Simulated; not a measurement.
# NbB2: a closer look at a trial structure, part 4 of 4

Aim: for this structure of NbB2, see whether it has a gap, which orbitals make up the states near it and how charge is shared, tighten the relaxation, test it by its phonons and get its elastic tensor.

DFT PBE, scalar-relativistic, plane waves, PAW.

### 8 Strained cells: the elastic tensor

Input file input.yaml:

```yaml
crystal:
  lattice:
    - [3.1084504249, 0.0, 0.0]
    - [-1.5542252125, 2.6919970344, 0.0]
    - [0.0, 0.0, 3.3315125481]
  atoms:
    - { symbol: Nb, position: [0.0, 0.0, 0.5] }
    - { symbol: B, position: [0.3333333333, 0.6666666667, 0.0] }
    - { symbol: B, position: [0.6666666667, 0.3333333333, 0.0] }
basis:
  ecutwfc: 420
kpoints:
  mp_grid: { grid: [18, 18, 14] }
hamiltonian:
  xc: pbe
scf:
  occupations: { method: fermi_dirac, width: 0.15 }
output:
  forces: true
  stress: true
  eigenvalues: true
elastic:
  mode: relaxed_ion
  amplitude: 0.005
  stencil: two_point
```

Run with:

```sh
> dft run input.yaml --threads 1 --pin off --max-ram 2048MiB --backend cpu --events-out ev --progress --plain --runs-dir out
```

The program printed:

```text
Warning: RAYON_NUM_THREADS=1 ignored (pool sized by the plan → 1); use --threads N
band count auto-derived: 15 (N_el = 19.0; filled up to band 10; 14 by the electrons, moments and atoms)
Engine: dft, aarch64-unknown-linux-gnu
Pseudopotentials: kind: paw
Pseudopotential: Nb, paw, valence charge 13, recommended cutoff 420 eV (normal), Nb.paw
Pseudopotential: B, paw, valence charge 3, recommended cutoff 420 eV (normal), B.paw
Functional definition: PBE
  parameter kappa = 0.804
  parameter beta = 0.06672455060314922
  exchange = pbe_x(kappa = kappa, mu = beta*pi^2/3)
  correlation = pbe_c(beta = beta)
Crystal: 3 atoms, lattice volume = 27.878 Å³
Basis set: ecut = 420 eV, 551 PW (Γ), exchange–correlation on 48×48×48 points (8 copies of the dense FFT grid, shifted against one another)
Bands: 15, of which v1, the nominal top of the filled ones, is band 10 counted from 1 (9 counted from 0)
Symmetry: 24 space group operations
Space group: P6/mmm (ITA 191), of the structure as read, at distance tolerance 3.0e-5 Å
k-points: 296 of 4536
Non-local potential: Nb, projectors of the file, l = 0: 3, l = 1: 2, l = 2: 2, l = 3: 1
Non-local potential: B, projectors of the file, l = 0: 2, l = 1: 2, l = 2: 1
PAW form: soft (Blöchl's): semilocal exchange-correlation on the pseudo side does not see the compensation charge
PAW one-centre angular grid: Nb, 590 points (default); XC on 64 Gauss nodes
PAW one-centre angular grid: B, 110 points (default); XC on 64 Gauss nodes
Initial density: superposition of atomic densities (neutral atoms: chi_scale 0, normalization atom), corrected by the library's trained network
Initial wavefunctions: pseudopotential atomic-orbital guess
Functional: x = pbe(κ = 0.804, μ = 0.2195149727645171), c = pbe(β = 0.06672455060314922)
SCF iter   1: F=—  HF=-4866.342474 eV  |F-HF|=—  |Δ(HF+E_count)|=         —  Δρ=1.57e-3  dr2=4.17e-4  ethr=1.77e-3  ⟨swp⟩=5.1  Hψ=23064  notcnv=0
preconditioner: auto → none  [metal: Δε(μ)=0.004 eV  Ē_g=10.058 eV  σ=0.150 eV  W_gap=0.01  n_scr=8 (ndim 8)  ℏωp=23.3 eV  f_vac=0.000  D(μ)=1.04/eV (n_scr^D=8)  sad-step TF]
SCF iter   2: F=—  HF=-4866.342320 eV  |F-HF|=—  |Δ(HF+E_count)|=   1.54e-4  Δρ=9.41e-4  dr2=1.91e-4  ethr=2.19e-6  ⟨swp⟩=2.0  Hψ=7795  notcnv=0
SCF iter   3: F=—  HF=-4866.342313 eV  |F-HF|=—  |Δ(HF+E_count)|=   7.19e-6  Δρ=2.51e-4  dr2=9.60e-6  ethr=1.01e-6  ⟨swp⟩=2.0  Hψ=6806  notcnv=0
SCF iter   4: F=—  HF=-4866.342310 eV  |F-HF|=—  |Δ(HF+E_count)|=   3.70e-6  Δρ=7.54e-5  dr2=8.05e-7  ethr=5.05e-8  ⟨swp⟩=2.1  Hψ=7038  notcnv=0
SCF iter   5: F=—  HF=-4866.342310 eV  |F-HF|=—  |Δ(HF+E_count)|=   4.56e-8  Δρ=1.77e-5  dr2=4.98e-8  ethr=4.24e-9  ⟨swp⟩=2.5  Hψ=7187  notcnv=0
SCF iter   6: F=—  HF=-4866.342310 eV  |F-HF|=—  |Δ(HF+E_count)|=   2.18e-8  Δρ=3.90e-6  dr2=1.66e-9  ethr=2.62e-10  ⟨swp⟩=2.1  Hψ=7014  notcnv=0
SCF iter   7: F=—  HF=-4866.342310 eV  |F-HF|=—  |Δ(HF+E_count)|=  6.26e-10  Δρ=7.28e-7  dr2=6.38e-11  ethr=8.71e-12  ⟨swp⟩=2.1  Hψ=6667  notcnv=0
SCF iter   8: F=—  HF=-4866.342310 eV  |F-HF|=—  |Δ(HF+E_count)|=  2.46e-11  Δρ=5.51e-8  dr2=2.84e-13  ethr=3.36e-13 (applied; sched 1.00e-12)  ⟨swp⟩=2.0  Hψ=7319  notcnv=0
SCF iter   9: F=-4866.342310 eV  HF=-4866.342310 eV  |F-HF|=0.00e0  |Δ(HF+E_count)|=  9.09e-13  Δρ=4.85e-9  dr2=2.83e-15  ethr=1.00e-12  ⟨swp⟩=4.0  Hψ=14136  notcnv=0
SCF 1 converged in 9 iterations: F = -4866.342310 eV  dr2 = 2.83e-15
Crystal: 3 atoms, lattice volume = 27.739 Å³
Symmetry: 8 space group operations
k-points: 728 of 4536
Initial density: handed on by an earlier stage of this run
Initial wavefunctions: pseudopotential atomic-orbital guess (no wavefunctions were taken with the density)
iter 1 solved again at ethr=8.63e-5 eV; its pass at ethr=3.10e-3 eV (dr2=1.64e-2 eV) is discarded
SCF iter   1: F=—  HF=-4866.346931 eV  |F-HF|=—  |Δ(HF+E_count)|=         —  Δρ=8.00e-3  dr2=1.60e-2  ethr=8.63e-5  ⟨swp⟩=1.0  Hψ=70802  notcnv=0
preconditioner: auto → none  [metal: Δε(μ)=0.008 eV  Ē_g=10.135 eV  σ=0.150 eV  W_gap=0.01  n_scr=8 (ndim 8)  ℏωp=23.4 eV  f_vac=0.000  D(μ)=1.03/eV (n_scr^D=8)]
SCF iter   2: F=—  HF=-4866.341288 eV  |F-HF|=—  |Δ(HF+E_count)|=   5.64e-3  Δρ=1.96e-3  dr2=9.64e-4  ethr=8.43e-5  ⟨swp⟩=2.6  Hψ=18042  notcnv=0
SCF iter   3: F=—  HF=-4866.341004 eV  |F-HF|=—  |Δ(HF+E_count)|=   2.84e-4  Δρ=2.52e-4  dr2=8.66e-6  ethr=5.07e-6  ⟨swp⟩=2.4  Hψ=17981  notcnv=0
SCF iter   4: F=—  HF=-4866.341010 eV  |F-HF|=—  |Δ(HF+E_count)|=   5.83e-6  Δρ=4.66e-5  dr2=2.51e-7  ethr=4.56e-8  ⟨swp⟩=2.5  Hψ=16582  notcnv=0
SCF iter   5: F=—  HF=-4866.341010 eV  |F-HF|=—  |Δ(HF+E_count)|=   1.92e-7  Δρ=5.94e-6  dr2=5.88e-9  ethr=1.32e-9  ⟨swp⟩=2.4  Hψ=18109  notcnv=0
SCF iter   6: F=—  HF=-4866.341010 eV  |F-HF|=—  |Δ(HF+E_count)|=   1.46e-9  Δρ=8.46e-7  dr2=8.83e-11  ethr=3.10e-11  ⟨swp⟩=2.7  Hψ=17142  notcnv=0
SCF iter   7: F=—  HF=-4866.341010 eV  |F-HF|=—  |Δ(HF+E_count)|=  1.55e-11  Δρ=1.68e-7  dr2=2.14e-12  ethr=4.65e-13 (applied; sched 1.00e-12)  ⟨swp⟩=2.2  Hψ=15593  notcnv=0
SCF iter   8: F=-4866.341010 eV  HF=-4866.341010 eV  |F-HF|=9.09e-13  |Δ(HF+E_count)|=  9.09e-13  Δρ=2.48e-8  dr2=7.81e-14  ethr=1.00e-12  ⟨swp⟩=4.3  Hψ=35666  notcnv=0
SCF 2 converged in 8 iterations: F = -4866.341010 eV  dr2 = 7.81e-14
relax step   1: F+E_penalty+E_count = -4866.34100992 eV  Δ(F+E_penalty+E_count) = +0.000e0 eV  max|allowed force component| = 3.891e-3 eV/Å  Δτ_max = 0.0000 Å  (8 SCF iters, accepted)
Initial wavefunctions: those handed on with the density
iter 1 solved again at ethr=3.04e-10 eV; its pass at ethr=3.10e-3 eV (dr2=5.78e-8 eV) is discarded
SCF iter   1: F=—  HF=-4866.341010 eV  |F-HF|=—  |Δ(HF+E_count)|=         —  Δρ=1.39e-5  dr2=5.95e-8  ethr=3.04e-10  ⟨swp⟩=2.0  Hψ=57159  notcnv=0
preconditioner: auto → none  [metal: Δε(μ)=0.006 eV  Ē_g=10.100 eV  σ=0.150 eV  W_gap=0.01  n_scr=8 (ndim 8)  ℏωp=23.4 eV  f_vac=0.000  D(μ)=1.03/eV (n_scr^D=8)]
SCF iter   2: F=—  HF=-4866.341010 eV  |F-HF|=—  |Δ(HF+E_count)|=   3.73e-8  Δρ=3.95e-6  dr2=3.47e-9  ethr=3.04e-10  ⟨swp⟩=2.1  Hψ=13512  notcnv=0
SCF iter   3: F=—  HF=-4866.341010 eV  |F-HF|=—  |Δ(HF+E_count)|=   1.19e-9  Δρ=6.44e-7  dr2=3.83e-11  ethr=1.83e-11  ⟨swp⟩=2.0  Hψ=13618  notcnv=0
SCF iter   4: F=—  HF=-4866.341010 eV  |F-HF|=—  |Δ(HF+E_count)|=  1.36e-11  Δρ=1.05e-7  dr2=7.51e-13  ethr=2.02e-13 (applied; sched 1.00e-12)  ⟨swp⟩=1.5  Hψ=12147  notcnv=0
iter 5 did not close the SCF: its close was put off for the readings that it lacked (scf_convergence_deferred on its scf_iter line)
SCF iter   5: F=-4866.341010 eV  HF=-4866.341010 eV  |F-HF|=1.82e-12  |Δ(HF+E_count)|=  2.73e-12  Δρ=5.93e-9  dr2=2.45e-15  ethr=3.95e-15 (applied; sched 1.00e-12)  ⟨swp⟩=2.2  Hψ=14400  notcnv=0
iter 6 did not close the SCF: its close was put off for the readings that it lacked (scf_convergence_deferred on its scf_iter line)
SCF iter   6: F=-4866.341010 eV  HF=-4866.341010 eV  |F-HF|=9.09e-13  |Δ(HF+E_count)|=  1.82e-12  Δρ=5.22e-10  dr2=5.40e-17  ethr=5.26e-16 (applied; sched 1.00e-12)  ⟨swp⟩=1.0  Hψ=10924  notcnv=0
iter 7 did not close the SCF: its close was put off for the readings that it lacked (scf_convergence_deferred on its scf_iter line)
SCF iter   7: F=-4866.341010 eV  HF=-4866.341010 eV  |F-HF|=9.09e-13  |Δ(HF+E_count)|=    0.00e0  Δρ=8.88e-11  dr2=1.12e-18  ethr=5.26e-16 (applied; sched 1.00e-12)  ⟨swp⟩=1.0  Hψ=10918  notcnv=0
iter 8 did not close the SCF: its close was put off for the readings that it lacked (scf_convergence_deferred on its scf_iter line)
SCF iter   8: F=-4866.341010 eV  HF=-4866.341010 eV  |F-HF|=0.00e0  |Δ(HF+E_count)|=    0.00e0  Δρ=1.82e-11  dr2=3.29e-20  ethr=5.26e-16 (applied; sched 1.00e-12)  ⟨swp⟩=1.0  Hψ=10918  notcnv=0
SCF iter   9: F=-4866.341010 eV  HF=-4866.341010 eV  |F-HF|=9.09e-13  |Δ(HF+E_count)|=  9.09e-13  Δρ=3.87e-12  dr2=3.09e-21  ethr=1.00e-12  ⟨swp⟩=1.0  Hψ=24750  notcnv=0
SCF 3 converged in 9 iterations: F = -4866.341010 eV  dr2 = 3.09e-21
relax step   2: F+E_penalty+E_count = -4866.34101029 eV  Δ(F+E_penalty+E_count) = -3.710e-7 eV  max|allowed force component| = 2.437e-3 eV/Å  Δτ_max = 0.0001 Å  (9 SCF iters, accepted)
SCF iter   1: F=—  HF=-4866.341011 eV  |F-HF|=—  |Δ(HF+E_count)|=         —  Δρ=2.34e-5  dr2=1.68e-7  ethr=8.79e-9  ⟨swp⟩=5.1  Hψ=44575  notcnv=0
SCF iter   2: F=—  HF=-4866.341011 eV  |F-HF|=—  |Δ(HF+E_count)|=   5.48e-9  Δρ=6.58e-6  dr2=9.62e-9  ethr=8.84e-10  ⟨swp⟩=1.7  Hψ=18180  notcnv=0
SCF iter   3: F=—  HF=-4866.341011 eV  |F-HF|=—  |Δ(HF+E_count)|=   3.23e-9  Δρ=1.10e-6  dr2=1.12e-10  ethr=5.06e-11  ⟨swp⟩=2.0  Hψ=13600  notcnv=0
SCF iter   4: F=—  HF=-4866.341011 eV  |F-HF|=—  |Δ(HF+E_count)|=  3.46e-11  Δρ=1.70e-7  dr2=1.91e-12  ethr=5.90e-13 (applied; sched 1.00e-12)  ⟨swp⟩=1.6  Hψ=12273  notcnv=0
iter 5 did not close the SCF: its close was put off for the readings that it lacked (scf_convergence_deferred on its scf_iter line)
SCF iter   5: F=-4866.341011 eV  HF=-4866.341011 eV  |F-HF|=9.09e-13  |Δ(HF+E_count)|=  1.82e-12  Δρ=1.01e-8  dr2=5.94e-15  ethr=1.00e-14 (applied; sched 1.00e-12)  ⟨swp⟩=2.1  Hψ=14196  notcnv=0
iter 6 did not close the SCF: its close was put off for the readings that it lacked (scf_convergence_deferred on its scf_iter line)
SCF iter   6: F=-4866.341011 eV  HF=-4866.341011 eV  |F-HF|=9.09e-13  |Δ(HF+E_count)|=    0.00e0  Δρ=1.09e-9  dr2=2.83e-16  ethr=5.26e-16 (applied; sched 1.00e-12)  ⟨swp⟩=1.0  Hψ=10931  notcnv=0
iter 7 did not close the SCF: its close was put off for the readings that it lacked (scf_convergence_deferred on its scf_iter line)
SCF iter   7: F=-4866.341011 eV  HF=-4866.341011 eV  |F-HF|=1.82e-12  |Δ(HF+E_count)|=  9.09e-13  Δρ=2.54e-10  dr2=1.87e-17  ethr=5.26e-16 (applied; sched 1.00e-12)  ⟨swp⟩=1.0  Hψ=10918  notcnv=0
iter 8 did not close the SCF: its close was put off for the readings that it lacked (scf_convergence_deferred on its scf_iter line)
SCF iter   8: F=-4866.341011 eV  HF=-4866.341011 eV  |F-HF|=0.00e0  |Δ(HF+E_count)|=  9.09e-13  Δρ=4.60e-11  dr2=1.33e-19  ethr=5.26e-16 (applied; sched 1.00e-12)  ⟨swp⟩=1.0  Hψ=10918  notcnv=0
SCF iter   9: F=-4866.341011 eV  HF=-4866.341011 eV  |F-HF|=0.00e0  |Δ(HF+E_count)|=  9.09e-13  Δρ=9.78e-12  dr2=1.97e-20  ethr=1.00e-12  ⟨swp⟩=1.0  Hψ=24750  notcnv=0
SCF 4 converged in 9 iterations: F = -4866.341011 eV  dr2 = 1.97e-20
relax step   3: F+E_penalty+E_count = -4866.34101053 eV  Δ(F+E_penalty+E_count) = -2.395e-7 eV  max|allowed force component| = 8.814e-7 eV/Å  Δτ_max = 0.0001 Å  (9 SCF iters, accepted)
[... from here on, the SCF cycles and remarks between the steps are left out ...]
relax step   1: F+E_penalty+E_count = -4866.34102434 eV  Δ(F+E_penalty+E_count) = +0.000e0 eV  max|allowed force component| = 4.935e-3 eV/Å  Δτ_max = 0.0000 Å  (8 SCF iters, accepted)
relax step   2: F+E_penalty+E_count = -4866.34102534 eV  Δ(F+E_penalty+E_count) = -9.991e-7 eV  max|allowed force component| = 8.472e-5 eV/Å  Δτ_max = 0.0002 Å  (9 SCF iters, accepted)
relax step   3: F+E_penalty+E_count = -4866.34102534 eV  Δ(F+E_penalty+E_count) = -2.947e-10 eV  max|allowed force component| = 4.718e-8 eV/Å  Δτ_max = 0.0000 Å  (8 SCF iters, accepted)
relax step   1: F+E_penalty+E_count = -4866.34182841 eV  Δ(F+E_penalty+E_count) = +0.000e0 eV  max|allowed force component| = 2.802e-4 eV/Å  Δτ_max = 0.0000 Å  (7 SCF iters, accepted)
relax step   2: F+E_penalty+E_count = -4866.34182841 eV  Δ(F+E_penalty+E_count) = -1.949e-9 eV  max|allowed force component| = 1.751e-4 eV/Å  Δτ_max = 0.0000 Å  (8 SCF iters, accepted)
relax step   3: F+E_penalty+E_count = -4866.34182841 eV  Δ(F+E_penalty+E_count) = -1.248e-9 eV  max|allowed force component| = 1.359e-6 eV/Å  Δτ_max = 0.0000 Å  (8 SCF iters, accepted)
relax step   1: F+E_penalty+E_count = -4866.34182841 eV  Δ(F+E_penalty+E_count) = +0.000e0 eV  max|allowed force component| = 2.802e-4 eV/Å  Δτ_max = 0.0000 Å  (7 SCF iters, accepted)
iter 1 solved again at ethr=1.61e-12 eV; its pass at ethr=3.10e-3 eV (dr2=3.06e-10 eV) is discarded
SCF iter   1: F=—  HF=-4866.341828 eV  |F-HF|=—  |Δ(HF+E_count)|=         —  Δρ=1.02e-6  dr2=3.16e-10  ethr=1.61e-12  ⟨swp⟩=2.4  Hψ=98152  notcnv=0
SCF iter   2: F=—  HF=-4866.341828 eV  |F-HF|=—  |Δ(HF+E_count)|=   1.22e-7  Δρ=2.99e-7  dr2=1.89e-11  ethr=1.61e-12  ⟨swp⟩=2.1  Hψ=29295  notcnv=0
SCF iter   3: F=—  HF=-4866.341828 eV  |F-HF|=—  |Δ(HF+E_count)|=  5.46e-12  Δρ=5.27e-8  dr2=2.54e-13  ethr=9.97e-14 (applied; sched 1.00e-12)  ⟨swp⟩=2.0  Hψ=22666  notcnv=0
iter 4 did not close the SCF: its close was put off for the readings that it lacked (scf_convergence_deferred on its scf_iter line)
SCF iter   4: F=-4866.341828 eV  HF=-4866.341828 eV  |F-HF|=1.82e-12  |Δ(HF+E_count)|=  1.82e-12  Δρ=1.22e-8  dr2=1.11e-14  ethr=1.34e-15 (applied; sched 1.00e-12)  ⟨swp⟩=1.8  Hψ=20819  notcnv=0
iter 5 did not close the SCF: its close was put off for the readings that it lacked (scf_convergence_deferred on its scf_iter line)
SCF iter   5: F=-4866.341828 eV  HF=-4866.341828 eV  |F-HF|=9.09e-13  |Δ(HF+E_count)|=  1.82e-12  Δρ=1.69e-9  dr2=2.61e-16  ethr=5.26e-16 (applied; sched 1.00e-12)  ⟨swp⟩=1.0  Hψ=18120  notcnv=0
iter 6 did not close the SCF: its close was put off for the readings that it lacked (scf_convergence_deferred on its scf_iter line)
SCF iter   6: F=-4866.341828 eV  HF=-4866.341828 eV  |F-HF|=9.09e-13  |Δ(HF+E_count)|=  1.82e-12  Δρ=4.09e-10  dr2=1.54e-17  ethr=5.26e-16 (applied; sched 1.00e-12)  ⟨swp⟩=1.0  Hψ=18119  notcnv=0
iter 7 did not close the SCF: its close was put off for the readings that it lacked (scf_convergence_deferred on its scf_iter line)
SCF iter   7: F=-4866.341828 eV  HF=-4866.341828 eV  |F-HF|=0.00e0  |Δ(HF+E_count)|=  9.09e-13  Δρ=8.84e-11  dr2=7.75e-19  ethr=5.26e-16 (applied; sched 1.00e-12)  ⟨swp⟩=1.0  Hψ=18119  notcnv=0
SCF iter   8: F=-4866.341828 eV  HF=-4866.341828 eV  |F-HF|=0.00e0  |Δ(HF+E_count)|=  9.09e-13  Δρ=1.45e-11  dr2=1.64e-20  ethr=1.00e-12  ⟨swp⟩=1.0  Hψ=41071  notcnv=0
SCF 17 converged in 8 iterations: F = -4866.341828 eV  dr2 = 1.64e-20
relax step   2: F+E_penalty+E_count = -4866.34182841 eV  Δ(F+E_penalty+E_count) = -1.950e-9 eV  max|allowed force component| = 1.751e-4 eV/Å  Δτ_max = 0.0000 Å  (8 SCF iters, accepted)
Step cancelled. What follows is not a result of the run: it is the report of the last solve that finished, which converged after 8 SCF iterations.
Free energy (F): -4866.341828 eV
Harris-Foulkes:  -4866.341828 eV  (|F-HF|=0.00e0)
Internal energy: -4866.265721 eV  (E = F + TS)
E sigma→0 (E₀):  -4866.303775 eV
Entropy (-TS):   -0.076107 eV (-25.369 meV/atom)
Fermi energy:    18.320790 eV
--- Per-component energies (eV) ---
  E_band       = -21.583929
  E_kinetic    = 496.918101
  E_local      = -712.306126  (includes V_loc(G=0)·N_el)
  E_nonlocal   = 140.542431
  E_hartree    = 229.246223
  E_xc         = -242.453170
  E_vxc        = -292.868337  (∫ρ·V_xc dr)
  E_paw        = -3230.298258  (= ΣΔE_a)
  E_vpaw       = -112.362448  (= ΣTr[D̂ρ^β])
  E_aug_tail   = 0.000003  (compensation charges beyond the density's cutoff)
  E_ewald      = -1547.914926
  E_smearing   = -0.076107  (= −TS)
  E_closure    = 0.000000  (closes the sum)
  Σ components = -4866.341828   (vs F -4866.341828, Δ=0.00e0)
--- Forces (eV/Å), atoms counted from 1 ---
  atom   1  Nb     0.00000000     0.00000000     0.00000000
  atom   2  B     -0.00000000     0.00017509    -0.00000086
  atom   3  B      0.00000000    -0.00017509     0.00000086
  max |Σ_I F_I| component: 1.97e-31 eV/Å
End of that report.
Error: SIGTERM received: cancelled by the caller after 2 completed ionic steps
```

Run time: 5.4 min. Hardware: 1 thread of Arm Neoverse V1, shared host.

The run hit its time limit, so its numbers aren't used.

### 9 Results

What follows sums up all 4 parts.

```
                 quantity                 value
                      gap          none (metal)
states at the Fermi level  1.06 per eV per cell
            Bader charges   Nb +1.34, B -0.67 e
       optical modes at Γ       412 to 786 cm⁻¹
```

**Reading.** Bands cross the Fermi level: a metal at this level of theory. Of the projected weight within 0.25 eV of the Fermi level, the largest part is Nb 4d (74 %). Bader charges reach 1.3 e, so charge transfer in this metal is strong. No zone-centre mode is imaginary. That tests stability at Γ alone. For a metal these values are sensitive to the k mesh. Measured lattice constant a of NbB2: 3.1125 Å (powder; “Evidence of unconventional superconductivity in the Ni-doped NbB2 system”, 2018, arxiv:1810.09976). This calculation gives 3.108 Å (-0.1 %). 3 values of this kind are on record (3.1024 to 3.1125 Å); this one was drawn at random among those near their median, those with a stated uncertainty first. That is the cell relaxed with PBE. Measured lattice constant c of NbB2: 3.2653 Å (powder; “Evidence of unconventional superconductivity in the Ni-doped NbB2 system”, 2018, arxiv:1810.09976). This calculation gives 3.332 Å (+2.0 %). 2 values of this kind are on record (3.2653 to 3.267 Å); this one was drawn at random, those with a stated uncertainty first. 1 more, off the median of the measured values, is set aside. The calculation is for a static lattice.
